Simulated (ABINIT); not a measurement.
# ZrNbN2 (R-3m) in ABINIT: reference runs

Aim: a first look at ZrNbN2 with PBEsol, on the cell as given.

Program: ABINIT 10.8.3 (patched build). These are calculated values, not measurements. Logs are shortened: lines on timing, memory, paths and dates and some standing lists are left out, and cuts for length are marked. The log counts tension as positive stress, the text compression.

**1. The structure**

Symmetry: R-3m, No. 166, trigonal system. Conventional cell: a = 3.223 Å, b = 3.223 Å, c = 15.518 Å, α = 90.00°, β = 90.00°, γ = 120.00°. Around Nb (site symmetry -3m) lie 6 N at 2.26 Å. Zr (site symmetry -3m) is surrounded by 6 N at 2.27 Å. N (site symmetry 3m) has 3 Nb at 2.26 Å and 3 Zr at 2.27 Å as nearest neighbours.

The cell comes from a database or a generator and needn't be the stable form of this composition.

**2. Single point, PBEsol**

Contents of run.abi:

```
# Pseudopotentials
pp_dirpath "./"
pseudos "Nb.upf, Zr.upf, N.upf"

# Structure
acell 3*1.0
rprim
     3.0454846176     1.7583113638     9.7749911478
    -3.0454846176     1.7583113638     9.7749911478
     0.0000000000    -3.5166227276     9.7749911478
ntypat 3
znucl 41 40 7
natom 4
typat 1 2 3 3
xred
     0.0000000000     0.0000000000     0.0000000000
     0.5000000000     0.5000000000     0.5000000000
     0.2507830000     0.2507830000     0.2507830000
     0.7492170000     0.7492170000     0.7492170000

# Plane-wave basis
ecut 42.0

# k points
kptopt 1
ngkpt 10 10 10
nshiftk 1
shiftk 0.0 0.0 0.0

# Exchange and correlation
ixc -116133

# Bands and occupations
nband 22
occopt 3
tsmear 0.00183747

# SCF cycle
nstep 100
tolvrs 1.0e-10

# Output
iomode 3
prtwf 0
prtden 0
prteig 0
prtebands 0
enunit 2
```

Potentials or basis: PseudoDojo NC SR PBEsol v0.4.1 standard.

On the command line:

```bash
> mpirun --bind-to none -np 4 abinit run.abi > log 2>&1
```

run.abo:

```text
.Version 10.8.3 of ABINIT
 Symmetries : space group R-3 m (#166); Bravais hR (rhombohedral)
================================================================================
 Values of the parameters that define the memory need of the present run
     intxc =       0    ionmov =       0      iscf =       7    lmnmax =       6
     lnmax =       6     mgfft =      64  mpssoang =       3    mqgrid =    3001
     natom =       4  nloc_mem =       1    nspden =       1   nspinor =       1
    nsppol =       1      nsym =      12    n1xccc =    2501    ntypat =       3
    occopt =       3   xclevel =       2
       mpw =        4106          nfft =      262144          nkpt =         116
================================================================================
================================================================================

--------------------------------------------------------------------------------
------------- Echo of variables that govern the present computation ------------
--------------------------------------------------------------------------------
 -outvars: echo values of preprocessed input variables --------
            acell      1.0000000000E+00  1.0000000000E+00  1.0000000000E+00 Bohr
              amu      9.29063800E+01  9.12240000E+01  1.40067400E+01
             ecut      4.20000000E+01 Hartree
           enunit           2
                       outvar_i_n : Printing only first  50 k-points.
              ixc     -116133
                       outvar_i_n : Printing only first  50 k-points.
         kptrlatt       10    0    0      0   10    0      0    0   10
          kptrlen      6.09096924E+01
            natom           4
            nband          22
            ngfft          64      64      64
             nkpt         116
            nstep         100
             nsym          12
           ntypat           3
                       prtocc : prtvol=0, do not print more k-points.
           occopt           3
           prtden           0
        prtebands           0
           prteig           0
            prtwf           0
            rprim      3.0454846176E+00  1.7583113638E+00  9.7749911478E+00
                      -3.0454846176E+00  1.7583113638E+00  9.7749911478E+00
                       0.0000000000E+00 -3.5166227276E+00  9.7749911478E+00
          spgroup         166
           tolvrs      1.00000000E-10
           tsmear      1.83747000E-03 Hartree
            typat      1  2  3  3
                       outvars : Printing only first  50 k-points.
           xangst      0.0000000000E+00  0.0000000000E+00  0.0000000000E+00
                       2.8039114779E-17 -1.4199321532E-17  7.7590538230E+00
                       2.2310582240E-17 -1.9135129362E-17  3.8916775898E+00
                      -2.2310582240E-17  1.9135129362E-17  1.1626430056E+01
            xcart      0.0000000000E+00  0.0000000000E+00  0.0000000000E+00
                       5.2986247745E-17 -2.6832828870E-17  1.4662486722E+01
                       4.2160890143E-17 -3.6160153878E-17  7.3542048151E+00
                      -4.2160890143E-17  3.6160153878E-17  2.1970768628E+01
             xred      0.0000000000E+00  0.0000000000E+00  0.0000000000E+00
                       5.0000000000E-01  5.0000000000E-01  5.0000000000E-01
                       2.5078300000E-01  2.5078300000E-01  2.5078300000E-01
                       7.4921700000E-01  7.4921700000E-01  7.4921700000E-01
            znucl       41.00000   40.00000    7.00000

================================================================================

 chkinp: Checking input parameters for consistency.

================================================================================
== DATASET  1 ==================================================================

--- !DatasetInfo
iteration_state: {dtset: 1, }
dimensions: {natom: 4, nkpt: 116, mband: 22, nsppol: 1, nspinor: 1, nspden: 1, mpw: 4106, }
cutoff_energies: {ecut:  42.0, pawecutdg:  -1.0, }
electrons: {nelect:   3.50000000E+01, charge:   0.00000000E+00, occopt:   3.00000000E+00, tsmear:   1.83747000E-03, }
meta: {optdriver: 0, ionmov: 0, optcell: 0, iscf: 7, paral_kgb: 0, }
...

 Real(R)+Recip(G) space primitive vectors, cartesian coordinates (Bohr,Bohr^-1):
 R(1)=  3.0454846  1.7583114  9.7749911  G(1)=  0.1641775  0.0947879  0.0341006
 R(2)= -3.0454846  1.7583114  9.7749911  G(2)= -0.1641775  0.0947879  0.0341006
 R(3)=  0.0000000 -3.5166227  9.7749911  G(3)=  0.0000000 -0.1895758  0.0341006
 Unit cell volume ucvol=  3.1406520E+02 bohr^3
 Angles (23,13,12)=  3.40950045E+01  3.40950045E+01  3.40950045E+01 degrees

 getcut: wavevector=  0.0000  0.0000  0.0000  ngfft=  64  64  64
         ecut(hartree)=     42.000   => boxcut(ratio)=   2.11289
[... 68 lines left out ...]
pressure_GPa:  -1.2217E+01
xred      :
- [  0.0000E+00,   0.0000E+00,   0.0000E+00, Nb]
- [  5.0000E-01,   5.0000E-01,   5.0000E-01, Zr]
- [  2.5078E-01,   2.5078E-01,   2.5078E-01,  N]
- [  7.4922E-01,   7.4922E-01,   7.4922E-01,  N]
cartesian_forces: # hartree/bohr
- [ -0.00000000E+00,  -0.00000000E+00,  -0.00000000E+00, ]
- [ -0.00000000E+00,  -0.00000000E+00,  -0.00000000E+00, ]
- [ -1.99240027E-19,  -3.89862469E-20,   1.77484353E-03, ]
- [  1.99240027E-19,   3.89862469E-20,  -1.77484353E-03, ]
force_length_stats: {min:   0.00000000E+00, max:   1.77484353E-03, mean:   8.87421766E-04, }
...

 Integrated electronic density in atomic spheres:
 ------------------------------------------------
 Atom  Sphere_radius  Integrated_density
    1        2.00000          9.37177449
    2        2.00000          8.39689121
    3        2.00000          5.17954394
    4        2.00000          5.17954394
================================================================================

 ----iterations are completed or convergence reached----

 Mean square residual over all n,k,spin=   18.762E-07; max=  26.552E-05
 reduced coordinates (array xred) for    4 atoms
       0.000000000000      0.000000000000      0.000000000000
       0.500000000000      0.500000000000      0.500000000000
       0.250783000000      0.250783000000      0.250783000000
       0.749217000000      0.749217000000      0.749217000000
 rms dE/dt=  1.2268E-02; max dE/dt=  1.7349E-02; dE/dt below (all hartree)
    1       0.000000000000      0.000000000000      0.000000000000
    2       0.000000000000      0.000000000000      0.000000000000
    3      -0.017349079814     -0.017349079814     -0.017349079814
    4       0.017349079814      0.017349079814      0.017349079814

 cartesian coordinates (angstrom) at end:
    1      0.00000000000000     0.00000000000000     0.00000000000000
    2      0.00000000000000    -0.00000000000000     7.75905382302764
    3      0.00000000000000    -0.00000000000000     3.89167758980068
    4     -0.00000000000000     0.00000000000000    11.62643005625461

 cartesian forces (hartree/bohr) at end:
    1     -0.00000000000000    -0.00000000000000    -0.00000000000000
    2     -0.00000000000000    -0.00000000000000    -0.00000000000000
    3     -0.00000000000000    -0.00000000000000     0.00177484353203
    4      0.00000000000000     0.00000000000000    -0.00177484353203
 frms,max,avg= 7.2457684E-04 1.7748435E-03   0.000E+00  0.000E+00  0.000E+00 h/b

 cartesian forces (eV/Angstrom) at end:
    1     -0.00000000000000    -0.00000000000000    -0.00000000000000
    2     -0.00000000000000    -0.00000000000000    -0.00000000000000
    3     -0.00000000000000    -0.00000000000000     0.09126612392579
    4      0.00000000000000     0.00000000000000    -0.09126612392579
 frms,max,avg= 3.7259239E-02 9.1266124E-02   0.000E+00  0.000E+00  0.000E+00 e/A
 length scales=  1.000000000000  1.000000000000  1.000000000000 bohr
              =  0.529177210544  0.529177210544  0.529177210544 angstroms
 Fermi (or HOMO) energy (hartree) =   0.53397   Average Vxc (hartree)=  -0.48730
 Eigenvalues (hartree) for nkpt= 116  k points:
 kpt#   1, nband= 22, wtk=  0.00100, kpt=  0.0000  0.0000  0.0000 (reduced coord)
  -1.52471   -1.28760   -0.65174   -0.63862   -0.63862   -0.48957   -0.46969   -0.46969
  -0.07795    0.00739    0.23320    0.30383    0.30383    0.42794    0.42794    0.43123
   0.48688    0.48688    0.49686    0.55951    0.55951    0.62470
      occupation numbers for kpt#   1
   2.00000    2.00000    2.00000    2.00000    2.00000    2.00000    2.00000    2.00000
   2.00000    2.00000    2.00000    2.00000    2.00000    2.00000    2.00000    2.00000
   2.00000    2.00000    2.00000    0.00000    0.00000    0.00000
 prteigrs : prtvol=0 or 1, do not print more k-points.

 Fermi (or HOMO) energy (eV) =  14.53007   Average Vxc (eV)= -13.26018
 Eigenvalues (   eV  ) for nkpt= 116  k points:
 kpt#   1, nband= 22, wtk=  0.00100, kpt=  0.0000  0.0000  0.0000 (reduced coord)
 -41.48943  -35.03727  -17.73467  -17.37780  -17.37780  -13.32195  -12.78086  -12.78086
  -2.12122    0.20098    6.34566    8.26773    8.26773   11.64496   11.64496   11.73425
  13.24867   13.24867   13.52038   15.22508   15.22508   16.99898
 prteigrs : prtvol=0 or 1, do not print more k-points.

--- !EnergyTerms
iteration_state     : {dtset: 1, }
comment             : Components of total free energy in Hartree
kinetic             :  4.64880178012287E+01
hartree             :  1.46373052983345E+01
xc                  : -2.90596955775634E+01
Ewald energy        : -1.12974156816412E+02
psp_core            :  5.02437873042467E+00
local_psp           : -6.89709933766382E+01
non_local_psp       :  1.11078901132986E+01
internal            : -1.33747253827327E+02
'-kT*entropy'       : -4.83174802347012E-04
total_energy        : -1.33747737002129E+02
total_energy_eV     : -3.63946133109083E+03
band_energy         : -7.10701136844558E+00
...

 Cartesian components of stress tensor (hartree/bohr^3)
  sigma(1 1)=  4.35225353E-04  sigma(3 2)=  0.00000000E+00
  sigma(2 2)=  4.35225352E-04  sigma(3 1)=  0.00000000E+00
  sigma(3 3)=  3.75269406E-04  sigma(2 1)=  0.00000000E+00

-Cartesian components of stress tensor (GPa)         [Pressure= -1.2217E+01 GPa]
- sigma(1 1)=  1.28047720E+01  sigma(3 2)=  0.00000000E+00
- sigma(2 2)=  1.28047719E+01  sigma(3 1)=  0.00000000E+00
- sigma(3 3)=  1.10408071E+01  sigma(2 1)=  0.00000000E+00

== END DATASET(S) ==============================================================
================================================================================

 -outvars: echo values of variables after computation  --------
            acell      1.0000000000E+00  1.0000000000E+00  1.0000000000E+00 Bohr
           etotal     -1.3374773700E+02
            fcart     -0.0000000000E+00 -0.0000000000E+00 -0.0000000000E+00
                      -0.0000000000E+00 -0.0000000000E+00 -0.0000000000E+00
                      -1.9924002717E-19 -3.8986246945E-20  1.7748435320E-03
                       1.9924002717E-19  3.8986246945E-20 -1.7748435320E-03
            rprim      3.0454846176E+00  1.7583113638E+00  9.7749911478E+00
                      -3.0454846176E+00  1.7583113638E+00  9.7749911478E+00
                       0.0000000000E+00 -3.5166227276E+00  9.7749911478E+00
           strten      4.3522535267E-04  4.3522535237E-04  3.7526940609E-04
                       0.0000000000E+00  0.0000000000E+00  0.0000000000E+00
           xangst      0.0000000000E+00  0.0000000000E+00  0.0000000000E+00
                       2.8039114779E-17 -1.4199321532E-17  7.7590538230E+00
                       2.2310582240E-17 -1.9135129362E-17  3.8916775898E+00
                      -2.2310582240E-17  1.9135129362E-17  1.1626430056E+01
             xred      0.0000000000E+00  0.0000000000E+00  0.0000000000E+00
                       5.0000000000E-01  5.0000000000E-01  5.0000000000E-01
                       2.5078300000E-01  2.5078300000E-01  2.5078300000E-01
                       7.4921700000E-01  7.4921700000E-01  7.4921700000E-01
 Calculation completed.
```

Run time: 4.8 min. Hardware: 4 MPI ranks of Arm Neoverse V1, shared host; peak memory 0.72 GiB.

Results:

```yaml
Free_energy: -3639.4613 eV
Pressure: -12.2 GPa
Largest_force: 0.091 eV/Å
Band_gap_on_the_k_mesh: none (metal or under the smearing width)
Valence_electrons_inside_the_program's_atomic_spheres: Nb 9.37; Zr 8.40; N 5.18
```

Forces in eV/Å, atoms in the order of the input:
```
Nb   0.000  0.000  0.000
Zr   0.000  0.000  0.000
N    0.000  0.000  0.091
N    0.000  0.000 -0.091
```

**3. Equation of state, PBEsol**

run.abi: that of step 2 with these lines changed.

```diff
@@ -1 +1,11 @@
+# Datasets: one volume each
+ndtset 7
+scalecart1 3*0.9795861087
+scalecart2 3*0.9864848297
+scalecart3 3*0.9932883884
+scalecart4 3*1.0000000000
+scalecart5 3*1.0066227096
+scalecart6 3*1.0131594038
+scalecart7 3*1.0196128224
+
 # Pseudopotentials
@@ -21,3 +31,3 @@
 # Plane-wave basis
-ecut 42.0
+ecut 1142.878222 eV
 
@@ -35,3 +45,3 @@
 occopt 3
-tsmear 0.00183747
+tsmear 0.05 eV
 
@@ -47,2 +57 @@
 prtebands 0
-enunit 2
```

Potentials or basis: PseudoDojo NC SR PBEsol v0.4.1 standard.

On the command line:

```bash
> mpirun --bind-to none -np 4 abinit run.abi > log 2>&1
```

run.abo:

```text
.Version 10.8.3 of ABINIT
 DATASET    1 : space group R-3 m (#166); Bravais hR (rhombohedral)
================================================================================
 Values of the parameters that define the memory need for DATASET  1.
     intxc =       0    ionmov =       0      iscf =       7    lmnmax =       6
     lnmax =       6     mgfft =      60  mpssoang =       3    mqgrid =    3001
     natom =       4  nloc_mem =       1    nspden =       1   nspinor =       1
    nsppol =       1      nsym =      12    n1xccc =    2501    ntypat =       3
    occopt =       3   xclevel =       2
       mpw =        3855          nfft =      216000          nkpt =         116
================================================================================
================================================================================
[... 61 lines left out ...]
 DATASET    7 : space group R-3 m (#166); Bravais hR (rhombohedral)
================================================================================
 Values of the parameters that define the memory need for DATASET  7.
[... 1375 lines left out ...]
                      -1.0842021725E-19 -1.6554187273E-19  1.0842021725E-19
[... 66 lines left out ...]
                       2.8039114779E-17 -1.4199321532E-17  7.7590538230E+00
                       2.2310582240E-17 -1.9135129362E-17  3.8916775898E+00
                      -2.2310582240E-17  1.9135129362E-17  1.1626430056E+01
           xangst5     0.0000000000E+00  0.0000000000E+00  0.0000000000E+00
                       2.7446635059E-17 -1.3515184881E-17  7.8104397833E+00
                       8.2021974984E-17 -6.8630880832E-17  3.9174510403E+00
                       3.1621767460E-17  4.1600511069E-17  1.1703428526E+01
           xangst6     0.0000000000E+00  0.0000000000E+00  0.0000000000E+00
                      -5.3723700870E-17  2.5679867521E-17  7.8611583454E+00
                       1.1493964062E-16 -4.6848279903E-17  3.9428897467E+00
                       3.9476697375E-17 -3.2132863465E-17  1.1779426944E+01
           xangst7     0.0000000000E+00  0.0000000000E+00  0.0000000000E+00
                       0.0000000000E+00  0.0000000000E+00  7.9112307677E+00
                      -2.7667714065E-17  1.8374476655E-17  3.9680043712E+00
                      -1.1611774638E-16 -6.2011915102E-18  1.1854457164E+01
             xred      0.0000000000E+00  0.0000000000E+00  0.0000000000E+00
                       5.0000000000E-01  5.0000000000E-01  5.0000000000E-01
                       2.5078300000E-01  2.5078300000E-01  2.5078300000E-01
                       7.4921700000E-01  7.4921700000E-01  7.4921700000E-01
 Calculation completed.
```

Run time: 32 min. Hardware: 4 MPI ranks of Arm Neoverse V1, shared host; peak memory 0.88 GiB.

Results:

```
Equilibrium volume                        : 11.12 Å³/atom
Bulk modulus at fixed shape and positions : 299 GPa
Pressure derivative of the bulk modulus   : 4.4
```

Energy against volume, from the lowest point:
```csv
volume (Å³/atom),energy (meV/atom)
10.937,2.81
11.170,0.00
11.402,6.08
11.635,20.12
11.868,41.25
12.100,68.73
12.333,101.88
```

Caveat: pressures at fixed basis lie under the slope of the energies; the cell was scaled at fixed shape and fractional positions, which overstates the stiffness of a crystal with free parameters, most of all of layers and chains.
